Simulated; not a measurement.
# Si: energy landscapes, part 3 of 4

This session takes Si and sets out to break the symmetry and see whether a relaxation comes back.

DFT r2SCAN, scalar-relativistic, plane waves, PAW. The steps go on from the part before.

## (6) The reference: the undisturbed cell on the scan's mesh

Contents of input.yaml:

```yaml
crystal:
  lattice:
    - [-6.6546593089, 0.0, -3.843761043]
    - [6.6546593089, 0.0, -3.843761043]
    - [0.0, -6.6546593089, 3.843761043]
  atoms:
    - { symbol: Si, position: [0.5712468005, 0.25, 0.3212468005] }
    - { symbol: Si, position: [0.3212468005, 0.5, 0.8212468005] }
    - { symbol: Si, position: [0.0712468005, 0.75, 0.3212468005] }
    - { symbol: Si, position: [0.8212468005, 0.0, 0.8212468005] }
    - { symbol: Si, position: [0.1787531995, 1.0, 0.1787531995] }
    - { symbol: Si, position: [0.9287531995, 0.25, 0.6787531995] }
    - { symbol: Si, position: [0.6787531995, 0.5, 0.1787531995] }
    - { symbol: Si, position: [0.4287531995, 0.75, 0.6787531995] }
    - { symbol: Si, position: [0.5, 0.3212468005, 0.8212468005] }
    - { symbol: Si, position: [0.25, 0.5712468005, 0.3212468005] }
    - { symbol: Si, position: [1.0, 0.8212468005, 0.8212468005] }
    - { symbol: Si, position: [0.75, 0.0712468005, 0.3212468005] }
    - { symbol: Si, position: [0.5, 0.6787531995, 0.1787531995] }
    - { symbol: Si, position: [0.25, 0.9287531995, 0.6787531995] }
    - { symbol: Si, position: [1.0, 0.1787531995, 0.1787531995] }
    - { symbol: Si, position: [0.75, 0.4287531995, 0.6787531995] }
basis:
  ecutwfc: 500
kpoints:
  mp_grid: { grid: [4, 4, 4] }
hamiltonian:
  xc: r2scan
scf:
  occupations: { method: gaussian, width: 0.05 }
output:
  forces: true
  stress: true
  eigenvalues: true
  write_density: true
  write_potential: true
  elf: true
  volumetric_format: npy
```

Command:

```
dft run input.yaml --threads 2 --pin off --max-ram 5120MiB --backend cpu --events-out ev --progress --plain --runs-dir out
```

Output:

```text
Warning: RAYON_NUM_THREADS=2 ignored (pool sized by the plan → 2); use --threads N
Engine: dft, x86_64-unknown-linux-gnu
Pseudopotentials: kind: paw
Pseudopotential: Si, paw, valence charge 4, recommended cutoff 500 eV (meta_gga), Si.paw
Functional definition: r2SCAN
  parameter k0 = 0.174
  parameter k1 = 0.065
  parameter a1 = 4.9479
  exchange = r2scan_x(k0 = k0, k1 = k1, a1 = a1)
  correlation = r2scan_c
Crystal: 16 atoms, lattice volume = 340.438 Å³
Basis set: ecut = 500 eV, 8535 PW (Γ), exchange–correlation on 240×240×240 points (64 copies of the dense FFT grid, shifted against one another)
Bands: 48, of which v1, the nominal top of the filled ones, is band 32 counted from 1 (31 counted from 0)
Symmetry: 64 space group operations
Space group: I4/mmm (ITA 139), of the structure as read, at distance tolerance 7.0e-5 Å
k-points: 13 of 64
Non-local potential: Si, projectors of the file, l = 0: 2, l = 1: 2, l = 2: 2
PAW form: soft (Blöchl's): semilocal exchange-correlation on the pseudo side does not see the compensation charge
PAW frozen core: Si, regenerated for the run's functional (the file was generated under x = pbe(κ = 0.804, μ = 0.2195149727645171), c = pbe(β = 0.06672455060314922))
PAW one-centre angular grid: Si, 302 points (default); XC on 160 Gauss nodes
Initial density: superposition of atomic densities (neutral atoms: chi_scale 0, normalization atom), corrected by the library's trained network
Initial wavefunctions: pseudopotential atomic-orbital guess
Functional: x = r2scan, c = r2scan; τ floored in thin density (d = 2e-4 eV/Å³)
SCF iter   1: F=—  HF=-10223.058117 eV  |F-HF|=—  |Δ(HF+E_count)|=         —  Δρ=4.29e-3  dr2=5.53e-2  dr2_τ=9.60e-2  ethr=1.77e-3  ⟨swp⟩=7.5  Hψ=3246  notcnv=0  defer=5
preconditioner: auto → Resta (q_TF=auto, 2.065 Å⁻¹)  ε∞=4.8  [insulator: Δε(μ)=0.415 eV  Ē_g=8.210 eV  σ=0.050 eV  W_gap=1.00  n_scr=46 (ndim 8)  ℏωp=16.1 eV  f_vac=0.000  D(μ)=0.00/eV (n_scr^D=0)  ε∞_Penn≈4.8]
SCF iter   2: F=—  HF=-10223.183126 eV  |F-HF|=—  |Δ(HF+E_count)|=   1.25e-1  Δρ=2.85e-3  dr2=2.18e-2  dr2_τ=8.36e-5  ethr=8.64e-5  ⟨swp⟩=2.2  Hψ=1213  notcnv=0  defer=116
SCF iter   3: F=—  HF=-10223.181809 eV  |F-HF|=—  |Δ(HF+E_count)|=   1.32e-3  Δρ=2.62e-4  dr2=2.14e-4  dr2_τ=1.26e-5  ethr=3.41e-5  ⟨swp⟩=2.3  Hψ=916  notcnv=0  defer=116
SCF iter   4: F=—  HF=-10223.182016 eV  |F-HF|=—  |Δ(HF+E_count)|=   2.07e-4  Δρ=8.09e-5  dr2=3.13e-5  dr2_τ=2.03e-7  ethr=3.35e-7  ⟨swp⟩=2.0  Hψ=914  notcnv=0  defer=116
SCF iter   5: F=—  HF=-10223.182005 eV  |F-HF|=—  |Δ(HF+E_count)|=   1.10e-5  Δρ=1.60e-5  dr2=1.56e-6  dr2_τ=1.09e-8  ethr=4.89e-8  ⟨swp⟩=3.0  Hψ=1070  notcnv=0  defer=116
SCF iter   6: F=-10223.182006 eV  HF=-10223.182006 eV  |F-HF|=8.09e-9  |Δ(HF+E_count)|=   6.95e-7  Δρ=1.99e-6  dr2=1.30e-8  dr2_τ=2.15e-10  ethr=1.56e-10  ⟨swp⟩=16.1  Hψ=5358  notcnv=0
SCF 1 converged in 6 iterations: F = -10223.182006 eV  dr2 = 1.30e-8
SCF converged after 6 iterations
Free energy (F): -10223.182006 eV
Harris-Foulkes:  -10223.182006 eV  (|F-HF|=8.09e-9)
Internal energy: -10223.182006 eV  (E = F + TS)
E sigma→0 (E₀):  -10223.182006 eV
Fermi energy:    5.975311 eV
--- Per-component energies (eV) ---
  E_band       = 19.279243
  E_kinetic    = 644.971802
  E_local      = -542.775929  (includes V_loc(G=0)·N_el)
  E_nonlocal   = 399.949169
  E_hartree    = 159.798559
  E_xc         = -822.679801
  E_vxc        = -794.472122  (∫ρ·V_xc dr)
  E_paw        = -8311.696531  (= ΣΔE_a)
  E_vpaw       = -39.470544  (= ΣTr[D̂ρ^β])
  E_aug_tail   = 0.000070  (compensation charges beyond the density's cutoff)
  E_vtau       = 31.479009  (kinetic-family band-sum trace: ∫τ·v_τ [+ j·A + Jᵃ·Aᵃ] dr)
  E_ewald      = -1749.526416
  E_core_change = -1.222928  (= ΣΔE_core)
  E_smearing   = -0.000000  (= −TS)
  E_closure    = 0.000000  (closes the sum)
  Σ components = -10223.182006   (vs F -10223.182006, Δ=0.00e0)
--- Forces (eV/Å), atoms counted from 1 ---
  atom   1  Si     0.00055390     0.00055390    -0.00000000
  atom   2  Si     0.00055390     0.00055390     0.00000000
  atom   3  Si     0.00055390     0.00055390    -0.00000000
  atom   4  Si     0.00055390     0.00055390     0.00000000
  atom   5  Si    -0.00055390    -0.00055390     0.00000000
  atom   6  Si    -0.00055390    -0.00055390    -0.00000000
  atom   7  Si    -0.00055390    -0.00055390     0.00000000
  atom   8  Si    -0.00055390    -0.00055390    -0.00000000
  atom   9  Si    -0.00055390     0.00055390     0.00000000
  atom  10  Si    -0.00055390     0.00055390     0.00000000
  atom  11  Si    -0.00055390     0.00055390    -0.00000000
  atom  12  Si    -0.00055390     0.00055390    -0.00000000
  atom  13  Si     0.00055390    -0.00055390     0.00000000
  atom  14  Si     0.00055390    -0.00055390     0.00000000
  atom  15  Si     0.00055390    -0.00055390     0.00000000
  atom  16  Si     0.00055390    -0.00055390     0.00000000
  max |Σ_I F_I| component: 1.21e-17 eV/Å
--- Stress (GPa, compression-positive) ---
        0.002898      -0.000000       0.000000
       -0.000000       0.002898      -0.000000
       -0.000000       0.000000       0.072045
  P = ⅓ Tr σ = 0.0259 GPa (0.259 kbar)
--- Band table (eV; the first three rows and the last of 13) ---
  k-point 0: bands = ["-6.8801", "-4.6869", "-4.6869", "-4.5606", "-4.5606", "-3.8301", "-2.5195", "-2.5195", "-2.5195", "-2.5195", "-2.4200", "-1.4697", "-1.4697", "-0.0572", "-0.0572", "0.5188", "1.8050", "2.1764", "2.1764", "2.6496", "3.5920", "3.5920", "3.5958", "3.5958", "3.5958", "3.5958", "4.1723", "4.1723", "5.1533", "5.5169", "5.7532", "5.7532", "6.2204", "6.2204", "6.3428", "7.3156", "7.4111", "7.4111", "7.4111", "7.4111", "7.6092", "7.6092", "8.2786", "8.2786", "8.2834", "8.2834", "9.1866", "9.4954"]
  k-point 1: bands = ["-6.6994", "-5.3413", "-4.7484", "-4.7484", "-4.3732", "-3.0071", "-2.9570", "-2.7049", "-2.7049", "-2.3019", "-2.3019", "-1.0632", "-1.0632", "-0.7433", "0.8604", "0.9375", "1.6469", "1.6469", "2.4667", "2.8033", "2.8033", "2.8037", "3.3717", "3.3717", "3.8298", "3.9714", "3.9714", "4.2292", "4.3179", "4.5856", "5.2412", "5.2661", "6.5499", "6.8898", "6.8898", "7.3352", "7.3352", "7.7406", "7.7960", "7.8277", "7.9361", "8.3690", "8.3690", "8.4472", "8.9856", "8.9856", "9.0654", "9.5358"]
  k-point 2: bands = ["-6.1697", "-6.1697", "-4.8037", "-4.8037", "-3.8268", "-3.8268", "-2.8332", "-2.8332", "-2.0604", "-2.0604", "-1.8343", "-1.8343", "-0.6429", "-0.6429", "1.1825", "1.1825", "2.0647", "2.0647", "2.1280", "2.1280", "2.6348", "2.6348", "3.2377", "3.2377", "3.2387", "3.2387", "4.2361", "4.2361", "4.2449", "4.2449", "4.7214", "4.7214", "6.7798", "6.7798", "7.0911", "7.0911", "8.3278", "8.3278", "8.4183", "8.4183", "8.8154", "8.8154", "8.8788", "8.8788", "8.9200", "8.9200", "9.0401", "9.0401"]
  k-point 12: bands = ["-5.8180", "-5.8180", "-4.9447", "-4.9447", "-4.8381", "-4.8381", "-2.2868", "-2.2868", "-2.2868", "-2.2868", "0.0289", "0.0289", "0.1959", "0.1959", "0.2140", "0.2140", "0.6273", "0.6273", "2.5859", "2.5859", "2.7587", "2.7587", "3.0181", "3.0181", "3.0181", "3.0181", "3.6398", "3.6398", "3.7983", "3.7983", "4.0349", "4.0349", "6.8667", "6.8667", "7.6441", "7.6441", "7.9072", "7.9072", "7.9196", "7.9196", "9.8703", "9.8703", "9.8703", "9.8703", "10.0786", "10.0786", "10.3739", "10.3739"]
```

Wall time 9.2 s (2 threads of Intel Xeon 6975P-C (Granite Rapids), shared host); peak memory 1.6 GiB.

Density in a lattice plane of the grid's cell (edges 7.68 and 7.68 Å, at 0.179 of the third edge), which holds Si.

Ten even steps from '0' (0.03 e/Å³) to '9' (0.56 e/Å³):
```
355324531000123454321112
357765210000135653100001
368752100001357642100001
466521000013688641000012
454310000135445532100123
443211112452015643222344
433221235751148865455554
332223457864699985577653
222334566655689842487532
122344443333467301464211
123444321112355323431000
135653100001357765210000
357642100001368752100001
678641000012466521000013
445532100123454310000135
015643222344443211112452
148865445554433221235751
699985677653332223457864
789842487532222334566655
467301464211122344443333
```
Columns run along the first of these edges and rows up along the second, over one cell in 24 and 20 even steps from the bottom left corner. Atoms in the plane (fractional): Si at (0.18, 0.00), Si at (0.68, 0.50), Si at (0.50, 0.68), Si at (0.00, 0.18).

ELF in the same plane.

Values, 12 rows by 12 columns:
```
0.52 0.57 0.51 0.48 0.19 0.08 0.40 0.76 0.76 0.44 0.16 0.19
0.72 0.90 0.76 0.22 0.02 0.19 0.73 0.90 0.75 0.20 0.03 0.16
0.70 0.73 0.43 0.11 0.21 0.48 0.39 0.45 0.57 0.27 0.20 0.44
0.47 0.59 0.55 0.43 0.77 0.52 0.49 0.71 0.85 0.57 0.75 0.76
0.57 0.76 0.59 0.74 0.91 0.58 0.68 0.95 0.71 0.45 0.90 0.76
0.48 0.58 0.49 0.70 0.71 0.52 0.79 0.68 0.49 0.39 0.73 0.40
0.40 0.77 0.76 0.44 0.16 0.19 0.52 0.58 0.52 0.48 0.19 0.08
0.74 0.91 0.75 0.20 0.03 0.16 0.71 0.91 0.77 0.21 0.02 0.19
0.39 0.46 0.56 0.27 0.20 0.44 0.70 0.74 0.43 0.11 0.22 0.48
0.50 0.69 0.84 0.56 0.75 0.76 0.49 0.59 0.55 0.43 0.76 0.51
0.69 0.95 0.69 0.46 0.91 0.77 0.58 0.76 0.59 0.73 0.90 0.57
0.80 0.69 0.50 0.39 0.74 0.40 0.48 0.57 0.47 0.70 0.72 0.52
```
Columns run along the first of these edges and rows up along the second, over one cell in 12 and 12 even steps from the bottom left corner. Atoms in the plane (fractional): Si at (0.18, 0.00), Si at (0.68, 0.50), Si at (0.50, 0.68), Si at (0.00, 0.18).

Both are smooth fields of the valence electrons: close to the nuclei they are not physical.

Maxima of ELF outside the ion cores: 0.96 on the Si–Si line, 1.1 Å from Si.

The cell is repeated 4 times, 16 atoms in all. The reference gives a free energy of -10223.1820 eV, pressure 0.03 GPa, largest force 0.001 eV/Å and gap on the mesh 0.44 eV.

## (7) The disturbance

All atoms moved at random, sigma 0.15 Å a component. Displacements in the unstrained cell, with the mean shift removed:

```tsv
atom	ux (Å)	uy (Å)	uz (Å)
Si1	-0.210	0.132	-0.022
Si2	-0.424	-0.035	-0.039
Si3	0.128	0.013	0.297
Si4	0.180	0.095	0.080
Si5	-0.007	-0.101	0.248
Si6	-0.009	0.050	0.016
Si7	0.000	0.194	0.023
Si8	-0.044	-0.272	-0.264
Si9	-0.120	0.188	0.273
Si10	0.001	-0.065	-0.205
Si11	0.117	-0.082	0.009
Si12	0.242	-0.196	-0.191
Si13	-0.265	-0.009	-0.061
Si14	0.250	0.108	-0.247
Si15	-0.051	-0.002	0.095
Si16	0.213	-0.018	-0.011
```

## (8) The disturbed cell, one point

Contents of input.yaml:

```yaml
crystal:
  lattice:
    - [-6.6546593089, 0.0, -3.843761043]
    - [6.6546593089, 0.0, -3.843761043]
    - [0.0, -6.6546593089, 3.843761043]
  atoms:
    - { symbol: Si, position: [0.5799813003, 0.2271079177, 0.3014563855] }
    - { symbol: Si, position: [0.3608637999, 0.475876048, 0.8265086182] }
    - { symbol: Si, position: [0.0219834724, 0.719937066, 0.3192795894] }
    - { symbol: Si, position: [0.7901697578, -0.0040530266, 0.8069765692] }
    - { symbol: Si, position: [0.1546779695, 0.9748834651, 0.1939824924] }
    - { symbol: Si, position: [0.9235684184, 0.243446624, 0.6712253905] }
    - { symbol: Si, position: [0.6611866752, 0.4825040642, 0.1495592171] }
    - { symbol: Si, position: [0.4869225489, 0.8014937606, 0.7196283977] }
    - { symbol: Si, position: [0.4594537327, 0.2625929533, 0.7929922052] }
    - { symbol: Si, position: [0.2814692039, 0.6029295459, 0.3310235714] }
    - { symbol: Si, position: [0.9961516497, 0.8350508002, 0.8335379857] }
    - { symbol: Si, position: [0.7713895007, 0.1290325465, 0.3507184065] }
    - { symbol: Si, position: [0.5285909926, 0.6674994085, 0.1801465242] }
    - { symbol: Si, position: [0.2552020752, 0.971512512, 0.6625048933] }
    - { symbol: Si, position: [0.9916511566, 0.1626952553, 0.1790134902] }
    - { symbol: Si, position: [0.7367377463, 0.4474910593, 0.6814462635] }
basis:
  ecutwfc: 500
kpoints:
  mp_grid: { grid: [4, 4, 4] }
hamiltonian:
  xc: r2scan
scf:
  occupations: { method: gaussian, width: 0.05 }
output:
  forces: true
  stress: true
  eigenvalues: true
```

Command:

```
dft run input.yaml --threads 2 --pin off --max-ram 5120MiB --backend cpu --events-out ev --progress --plain --runs-dir out
```

Output, shortened:

```text
Warning: RAYON_NUM_THREADS=2 ignored (pool sized by the plan → 2); use --threads N
[...]
Pseudopotentials: kind: paw
Pseudopotential: Si, paw, valence charge 4, recommended cutoff 500 eV (meta_gga), Si.paw
Functional definition: r2SCAN
[...]
Crystal: 16 atoms, lattice volume = 340.438 Å³
Basis set: ecut = 500 eV, 8535 PW (Γ), exchange–correlation on 240×240×240 points (64 copies of the dense FFT grid, shifted against one another)
[...]
  atom   5  Si    -0.35313504     0.62710160    -1.66667503
  atom   6  Si     0.47265373    -2.92135554    -1.19473526
  atom   7  Si    -2.55474986     0.44669915     2.78850496
  atom   8  Si     5.29160148     5.56517056    12.10373028
[...]
--- Stress (GPa, compression-positive) ---
       10.903054       0.661686      -0.027467
        0.661686       3.888478       8.522153
       -0.027467       8.522153      13.611890
  P = ⅓ Tr σ = 9.4678 GPa (94.678 kbar)
--- Band table (eV; the first three rows and the last of 36) ---
[...]
```

Run time: 28 s. Hardware: 2 threads of Intel Xeon 6975P-C (Granite Rapids), shared host; peak memory 1.6 GiB.

(Part 3 of 4 ends here.)
